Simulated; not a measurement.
AlAg: equation of state with r2SCAN

Crystal: AlAg.

```
Ag Al
1.0
     2.92639    0.00000    0.00000
    -1.46319    2.53433    0.00000
     0.00000    0.00000    4.42760
Ag Al
1 1
Direct
  0.66667 0.33333 0.00000
  0.00000 0.00000 0.50000
```

The cell comes from a database or a generator and needn't be the stable form of this composition.

* Program: an electronic-structure code
* Task: equation of state
* Functional: r2SCAN
* Potentials or basis: built-in PAW
* Cutoff: 500 eV
* Density cutoff: 2000 eV
* k mesh: 10 × 10 × 6
* Occupations: fermi-dirac, width 0.05 eV
* Spin: no spin polarisation

| Item | Value |
| --- | --- |
| Equilibrium volume | 16.41 Å³/atom |
| Bulk modulus at fixed shape and positions | 105 GPa |
| Pressure derivative of the bulk modulus | 4.9 |

Energy against volume, from the lowest point:
| volume (Å³/atom) | energy (meV/atom) |
| --- | --- |
| 15.433 | 21.55 |
| 15.762 | 9.12 |
| 16.090 | 2.14 |
| 16.418 | 0.00 |
| 16.747 | 2.18 |
| 17.075 | 8.18 |
| 17.404 | 17.56 |

All runs of the series together: 20 s on 2 threads of AMD EPYC 7R43 64-Core Processor (Zen 3), with other jobs on the host.

Caveat: the cell was scaled at fixed shape and fractional positions, which overstates the stiffness of a crystal with free parameters, most of all of layers and chains; the PAW data sets were made with another functional, which shifts forces and pressure a little.
